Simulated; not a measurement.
**C5H2AlF7O3: single points with varied inputs**

How do the results and run time of C5H2AlF7O3 respond when the settings are drawn wide?

The runs use an electronic-structure code, Gaussian basis; the settings change from run to run.

### Step 1. The molecule

The structure was relaxed beforehand with PBE0-D4 in a triple-zeta def2 set.

SMILES `[OH][Al-]1([F])[O]C(C(F)(F)F)=CC(C(F)(F)F)=[O+]1`, 18 atoms, charge 0, spin multiplicity 1.

Atoms are counted from 1 here; the program's logs count them from 0.

Bond lengths: O1–Al2 1.684 Å, O1–H17 0.954 Å, Al2–F3 1.648 Å, Al2–O4 1.826 Å, Al2–O16 1.826 Å, O4–C5 1.259 Å, C5–C6 1.535 Å, C5–C10 1.388 Å, C6–F7 1.331 Å, C6–F8 1.328 Å, C6–F9 1.328 Å, C10–C11 1.388 Å, C10–H18 1.077 Å, C11–C12 1.535 Å, C11–O16 1.259 Å, C12–F13 1.331 Å, C12–F14 1.328 Å, C12–F15 1.328 Å. Angles: Al2–O1–H17 125.2°, O1–Al2–F3 123.0°, O1–Al2–O4 109.5°, O1–Al2–O16 109.5°, F3–Al2–O4 108.5°, F3–Al2–O16 108.5°, O4–Al2–O16 94.0°, Al2–O4–C5 126.8°, O4–C5–C6 113.7°, O4–C5–C10 126.4°, C6–C5–C10 119.9°, C5–C6–F7 111.8°, C5–C6–F8 109.7°, C5–C6–F9 109.7°, F7–C6–F8 108.4°, F7–C6–F9 108.4°, F8–C6–F9 108.7°, C5–C10–C11 119.6° and more.

As a file:

```
O     1.5055   -0.0751    2.9176
Al    0.0646   -0.4431    2.1268
F    -1.2367   -1.1022    2.8931
O    -0.4986    1.0120    1.1778
C    -0.5256    1.1302   -0.0758
C    -1.0348    2.4964   -0.5550
F    -1.0526    2.5787   -1.8831
F    -2.2683    2.6980   -0.1059
F    -0.2481    3.4580   -0.0858
C    -0.1502    0.1667   -1.0021
C     0.3025   -1.0694   -0.5613
C     0.7111   -2.1430   -1.5792
F     0.5697   -1.7156   -2.8315
F    -0.0434   -3.2241   -1.4175
F     1.9822   -2.4787   -1.3916
O     0.4234   -1.4369    0.6372
H     1.6753   -0.2163    3.8453
H    -0.2137    0.3757   -2.0569
```

### Step 2. BHLYP/def2-mTZVP

This run has D3(BJ) dispersion.

Contents of in.yaml:

```yaml
crystal:
  periodic: [false, false, false]
  atoms:
    - {symbol: O, position_ang: [1.505547, -0.075074, 2.917605]}
    - {symbol: Al, position_ang: [0.064650, -0.443055, 2.126844]}
    - {symbol: F, position_ang: [-1.236681, -1.102242, 2.893077]}
    - {symbol: O, position_ang: [-0.498553, 1.012017, 1.177816]}
    - {symbol: C, position_ang: [-0.525597, 1.130206, -0.075756]}
    - {symbol: C, position_ang: [-1.034818, 2.496416, -0.555038]}
    - {symbol: F, position_ang: [-1.052593, 2.578744, -1.883148]}
    - {symbol: F, position_ang: [-2.268324, 2.698012, -0.105876]}
    - {symbol: F, position_ang: [-0.248123, 3.458031, -0.085797]}
    - {symbol: C, position_ang: [-0.150192, 0.166749, -1.002112]}
    - {symbol: C, position_ang: [0.302519, -1.069430, -0.561336]}
    - {symbol: C, position_ang: [0.711072, -2.143036, -1.579208]}
    - {symbol: F, position_ang: [0.569730, -1.715601, -2.831525]}
    - {symbol: F, position_ang: [-0.043401, -3.224117, -1.417488]}
    - {symbol: F, position_ang: [1.982174, -2.478701, -1.391609]}
    - {symbol: O, position_ang: [0.423401, -1.436876, 0.637195]}
    - {symbol: H, position_ang: [1.675314, -0.216332, 3.845284]}
    - {symbol: H, position_ang: [-0.213724, 0.375689, -2.056930]}
basis:
  gaussian: {orbitals: def2-mTZVP}
hamiltonian: {xc: {name: BHLYP}, dispersion: d3bj}
output: {forces: true}
```

Run with:

```console
dft run in.yaml --threads 11 --pin off --events-out ev --progress --plain --max-ram 110592MiB --backend cuda --devices 0, --max-vram 75GiB
```

Log (excerpt; [...] marks lines left out):

```text
Functional definition: BHLYP
  name "BHLYP"
  cite "Becke, J. Chem. Phys. 98, 1372 (1993) doi:10.1063/1.464304"
  cite "Becke, Phys. Rev. A 38, 3098 (1988) doi:10.1103/PhysRevA.38.3098"
  cite "Lee, Yang & Parr, Phys. Rev. B 37, 785 (1988) doi:10.1103/PhysRevB.37.785"
[...]
2799 factors; integrals over basis functions are off by at most 1.2e-3 eV
[...]
mean field -36978.91477632 eV, -1358.9500528212 hartree, gradient 2.9e-5 eV, S^2 0.000000; 0 other end points of the search recorded, 0 dependent functions left out
[...]
reference -36978.91499440 eV, -1358.9500608355 hartree; 66, 66 occupied and 262, 262 virtual orbitals, 2799 factors
Total energy: -36979.57595928 eV, -1358.9743508468 hartree
Atom 0 at     1.505547    -0.075074     2.917605 Å, force    -0.155410    -0.091333     0.147970 eV/Å
Atom 1 at     0.064650    -0.443055     2.126844 Å, force    -0.029195    -0.026697     0.067924 eV/Å
Atom 2 at    -1.236681    -1.102242     2.893077 Å, force     0.202059     0.102025    -0.117373 eV/Å
Atom 3 at    -0.498553     1.012017     1.177816 Å, force     0.031955    -0.080246    -0.413940 eV/Å
Atom 4 at    -0.525597     1.130206    -0.075756 Å, force     0.048498    -0.145238     0.135910 eV/Å
Atom 5 at    -1.034818     2.496416    -0.555038 Å, force    -0.052464     0.135402     0.041427 eV/Å
Atom 6 at    -1.052593     2.578744    -1.883148 Å, force     0.001566    -0.012936     0.346994 eV/Å
Atom 7 at    -2.268324     2.698012    -0.105876 Å, force     0.336122    -0.041357    -0.143171 eV/Å
Atom 8 at    -0.248123     3.458031    -0.085797 Å, force    -0.222150    -0.250470    -0.147771 eV/Å
Atom 9 at    -0.150192     0.166749    -1.002112 Å, force    -0.005555     0.010282    -0.057003 eV/Å
Atom 10 at     0.302519    -1.069430    -0.561336 Å, force    -0.035150     0.079219     0.185030 eV/Å
Atom 11 at     0.711072    -2.143036    -1.579208 Å, force     0.050165    -0.140335    -0.019282 eV/Å
Atom 12 at     0.569730    -1.715601    -2.831525 Å, force     0.039916    -0.119613     0.323621 eV/Å
Atom 13 at    -0.043401    -3.224117    -1.417488 Å, force     0.211577     0.292802    -0.068154 eV/Å
Atom 14 at     1.982174    -2.478701    -1.391609 Å, force    -0.347612     0.086212    -0.074820 eV/Å
Atom 15 at     0.423401    -1.436876     0.637195 Å, force    -0.084702     0.228655    -0.345085 eV/Å
Atom 16 at     1.675314    -0.216332     3.845284 Å, force    -0.011014     0.041046    -0.204159 eV/Å
Atom 17 at    -0.213724     0.375689    -2.056930 Å, force     0.021395    -0.067418     0.341881 eV/Å
Dipole moment:     0.115626     0.135600    -0.417714 e Å
```

It took 2 s on 1 × H100 with 11 threads of AMD EPYC 7R13, shared host; peak host memory 1 GiB.

Largest force 0.423 eV/Å, dipole 2.18 D.

### Step 3. r2SCAN/def2-SVPD

Options: multiplicity 3, a point charge of 1.00 e beside it, high accuracy.

in.yaml: that of step 2 with these lines changed.

```diff
@@ -22,4 +22,5 @@
 basis:
-  gaussian: {orbitals: def2-mTZVP}
-hamiltonian: {xc: {name: BHLYP}, dispersion: d3bj}
-output: {forces: true}
+  gaussian: {orbitals: def2-SVPD, point_charges: [{charge: 1.00, position_ang: [6.071, 0.232, -0.901]}]}
+magnetization: {spin_polarized: true, initial_magnetization: 2}
+hamiltonian: {xc: {name: r2SCAN}}
+accuracy: high
```

Launched as before.

Log (excerpt; [...] marks lines left out):

```text
Functional definition: r2SCAN
  name "r2SCAN"
  cite "Furness, Kaplan, Ning, Perdew & Sun, J. Phys. Chem. Lett. 11, 8208 (2020) doi:10.1021/acs.jpclett.0c02405"
  cite "Furness, Kaplan, Ning, Perdew & Sun, J. Phys. Chem. Lett. 11, 9248 (2020) doi:10.1021/acs.jpclett.0c03077"
  parent r2scan
[...]
7378 factors; integrals over basis functions are off by at most 3.1e-8 eV
[...]
mean field -36939.58456970 eV, -1357.5046943869 hartree, gradient 5.8e-8 eV, S^2 2.007725; 5 other end points of the search recorded, 0 dependent functions left out
reference -36939.58457987 eV, -1357.5046947603 hartree; 67, 65 occupied and 303, 305 virtual orbitals, 7378 factors
Total energy: -36939.58457987 eV, -1357.5046947603 hartree
```

It took 9 s on 1 × H100 with 11 threads of AMD EPYC 7R13, shared host; peak host memory 2.2 GiB.

⟨S²⟩ 2.008.

### Step 4. wB97/x2c-TZVPPall

Options: multiplicity 3, atoms shaken by 0.08 Å.

Contents of in.yaml:

```yaml
crystal:
  periodic: [false, false, false]
  atoms:
    - {symbol: O, position_ang: [1.502098, -0.076239, 2.874496]}
    - {symbol: Al, position_ang: [0.065582, -0.318188, 2.175269]}
    - {symbol: F, position_ang: [-1.240833, -1.156292, 2.814475]}
    - {symbol: O, position_ang: [-0.320795, 0.869095, 1.090131]}
    - {symbol: C, position_ang: [-0.525617, 1.147030, -0.061662]}
    - {symbol: C, position_ang: [-1.124438, 2.371668, -0.597574]}
    - {symbol: F, position_ang: [-0.938836, 2.515932, -1.948461]}
    - {symbol: F, position_ang: [-2.243769, 2.745058, 0.079681]}
    - {symbol: F, position_ang: [0.027516, 3.460314, -0.151025]}
    - {symbol: C, position_ang: [-0.086785, 0.123673, -1.062916]}
    - {symbol: C, position_ang: [0.359281, -1.011511, -0.544637]}
    - {symbol: C, position_ang: [0.652869, -2.140840, -1.691749]}
    - {symbol: F, position_ang: [0.610545, -1.769404, -2.874263]}
    - {symbol: F, position_ang: [-0.078135, -3.203305, -1.364612]}
    - {symbol: F, position_ang: [1.869962, -2.485488, -1.432316]}
    - {symbol: O, position_ang: [0.444404, -1.553345, 0.636689]}
    - {symbol: H, position_ang: [1.583361, -0.276335, 3.988413]}
    - {symbol: H, position_ang: [-0.286027, 0.569195, -2.020525]}
basis:
  gaussian: {orbitals: x2c-TZVPPall}
magnetization: {spin_polarized: true, initial_magnetization: 2}
hamiltonian: {xc: {name: wB97}}
```

Same command.

Log (excerpt; [...] marks lines left out):

```text
Functional definition: wB97
  name "wB97"
  cite "Chai & Head-Gordon, J. Chem. Phys. 128, 084106 (2008) doi:10.1063/1.2834918"
  cite "Becke, J. Chem. Phys. 107, 8554 (1997) doi:10.1063/1.475007"
[...]
  # The coefficients of nought are those of the uniform gas.
[...]
      + integral(e_c_pw_opposite_spin*poly(b97_u_opposite, 1, cos1, cos2, cos3, cos4))
2830 factors; their error is unknown
773 factors; integrals over basis functions are off by at most 2.5e-5 eV
[...]
mean field -37017.08724940 eV, -1360.3528653326 hartree, gradient 9.4e-6 eV, S^2 2.016960; 2 other end points of the search recorded, 0 dependent functions left out
reference -37017.08723640 eV, -1360.3528648547 hartree; 67, 65 occupied and 468, 470 virtual orbitals, 2830 factors
Total energy: -37017.08723640 eV, -1360.3528648547 hartree
Relativity: scalar
```

It took 7 s on 1 × H100 with 11 threads of AMD EPYC 7R13, shared host; peak host memory 1.6 GiB.

⟨S²⟩ 2.017.

### Step 5. PBEsol/def2-SVPD

Set apart from the defaults: charge +1, multiplicity 2, density fitting with def2-universal-jkfit, D3(BJ) with three-body dispersion.

Contents of in.yaml:

```yaml
crystal:
  periodic: [false, false, false]
  atoms:
    - {symbol: O, position_ang: [1.505547, -0.075074, 2.917605]}
    - {symbol: Al, position_ang: [0.064650, -0.443055, 2.126844]}
    - {symbol: F, position_ang: [-1.236681, -1.102242, 2.893077]}
    - {symbol: O, position_ang: [-0.498553, 1.012017, 1.177816]}
    - {symbol: C, position_ang: [-0.525597, 1.130206, -0.075756]}
    - {symbol: C, position_ang: [-1.034818, 2.496416, -0.555038]}
    - {symbol: F, position_ang: [-1.052593, 2.578744, -1.883148]}
    - {symbol: F, position_ang: [-2.268324, 2.698012, -0.105876]}
    - {symbol: F, position_ang: [-0.248123, 3.458031, -0.085797]}
    - {symbol: C, position_ang: [-0.150192, 0.166749, -1.002112]}
    - {symbol: C, position_ang: [0.302519, -1.069430, -0.561336]}
    - {symbol: C, position_ang: [0.711072, -2.143036, -1.579208]}
    - {symbol: F, position_ang: [0.569730, -1.715601, -2.831525]}
    - {symbol: F, position_ang: [-0.043401, -3.224117, -1.417488]}
    - {symbol: F, position_ang: [1.982174, -2.478701, -1.391609]}
    - {symbol: O, position_ang: [0.423401, -1.436876, 0.637195]}
    - {symbol: H, position_ang: [1.675314, -0.216332, 3.845284]}
    - {symbol: H, position_ang: [-0.213724, 0.375689, -2.056930]}
basis:
  gaussian: {orbitals: def2-SVPD, fitting: {mean_field: def2-universal-jkfit}}
total_charge: 1
magnetization: {spin_polarized: true, initial_magnetization: 1}
hamiltonian: {xc: {name: PBEsol}, dispersion: d3bjatm}
output: {forces: true}
```

Launched as before.

Log (excerpt; [...] marks lines left out):

```text
Functional definition: PBEsol
  name "PBEsol"
  cite "Perdew et al., Phys. Rev. Lett. 100, 136406 (2008) doi:10.1103/PhysRevLett.100.136406"
  cite "Perdew, Burke & Ernzerhof, Phys. Rev. Lett. 77, 3865 (1996) doi:10.1103/PhysRevLett.77.3865"
  parent pbesol
[...]
1309 factors; integrals over basis functions are off by at most 1.9e-1 eV
[...]
mean field -36803.41415813 eV, -1352.5005240613 hartree, gradient 1.9e-6 eV, S^2 0.753552; 8 other end points of the search recorded, 0 dependent functions left out
[...]
reference -36803.41424234 eV, -1352.5005271559 hartree; 66, 65 occupied and 304, 305 virtual orbitals, 1309 factors
Total energy: -36803.62503323 eV, -1352.5082735782 hartree
Atom 0 at     1.505547    -0.075074     2.917605 Å, force     0.698887     0.678447    -0.487394 eV/Å
Atom 1 at     0.064650    -0.443055     2.126844 Å, force    -0.812393    -0.492257     0.060428 eV/Å
[...]
Atom 8 at    -0.248123     3.458031    -0.085797 Å, force     0.393443    -0.118426     0.241241 eV/Å
Atom 9 at    -0.150192     0.166749    -1.002112 Å, force     0.111030    -0.117390    -0.339290 eV/Å
Atom 10 at     0.302519    -1.069430    -0.561336 Å, force     0.386982    -1.646495    -0.209449 eV/Å
Atom 11 at     0.711072    -2.143036    -1.579208 Å, force     0.414501    -0.814805    -0.760596 eV/Å
Atom 12 at     0.569730    -1.715601    -2.831525 Å, force    -0.182383     0.441516    -0.146168 eV/Å
Atom 13 at    -0.043401    -3.224117    -1.417488 Å, force    -0.323169    -0.000990     0.297914 eV/Å
Atom 14 at     1.982174    -2.478701    -1.391609 Å, force     0.260713     0.165878     0.307221 eV/Å
Atom 15 at     0.423401    -1.436876     0.637195 Å, force     0.119975     0.070704     0.248016 eV/Å
Atom 16 at     1.675314    -0.216332     3.845284 Å, force     0.562359    -0.342315     1.174614 eV/Å
Atom 17 at    -0.213724     0.375689    -2.056930 Å, force    -0.056017     0.170159    -0.884298 eV/Å
Dipole moment:     0.395622     0.101591     0.356778 e Å
```

Wall time 7 s (1 × H100 with 11 threads of AMD EPYC 7R13, shared host); peak host memory 0.95 GiB.

Largest force 1.931 eV/Å, ⟨S²⟩ 0.754.

### Step 6. B3LYP/aug-pcseg-2

This run has a point charge of 0.50 e beside it, high accuracy.

in.yaml: that of step 5 with these lines changed.

```diff
@@ -22,6 +22,4 @@
 basis:
-  gaussian: {orbitals: def2-SVPD, fitting: {mean_field: def2-universal-jkfit}}
-total_charge: 1
-magnetization: {spin_polarized: true, initial_magnetization: 1}
-hamiltonian: {xc: {name: PBEsol}, dispersion: d3bjatm}
-output: {forces: true}
+  gaussian: {orbitals: aug-pcseg-2, point_charges: [{charge: 0.50, position_ang: [6.198, 0.863, -0.450]}]}
+hamiltonian: {xc: {name: B3LYP}}
+accuracy: high
```

Same command.

Log (excerpt; [...] marks lines left out):

```text
Functional definition: B3LYP
  name "B3LYP"
  cite "Stephens, Devlin, Chabalowski & Frisch, J. Phys. Chem. 98, 11623 (1994) doi:10.1021/j100096a001"
  cite "Becke, Phys. Rev. A 38, 3098 (1988) doi:10.1103/PhysRevA.38.3098"
  cite "Lee, Yang & Parr, Phys. Rev. B 37, 785 (1988) doi:10.1103/PhysRevB.37.785"
  cite "Vosko, Wilk & Nusair, Can. J. Phys. 58, 1200 (1980) doi:10.1139/p80-159"
[...]
12130 factors; integrals over basis functions are off by at most 2.6e-8 eV
[...]
mean field -36993.72243850 eV, -1359.4942243693 hartree, gradient 8.0e-8 eV, S^2 0.000000; 0 other end points of the search recorded, 1 dependent functions left out
reference -36993.72250820 eV, -1359.4942269307 hartree; 66, 66 occupied and 719, 719 virtual orbitals, 12130 factors
Total energy: -36993.72250820 eV, -1359.4942269307 hartree
```

Wall time 14 s (1 × H100 with 11 threads of AMD EPYC 7R13, shared host); peak host memory 3.5 GiB.

(Continued in part 2 of 2.)
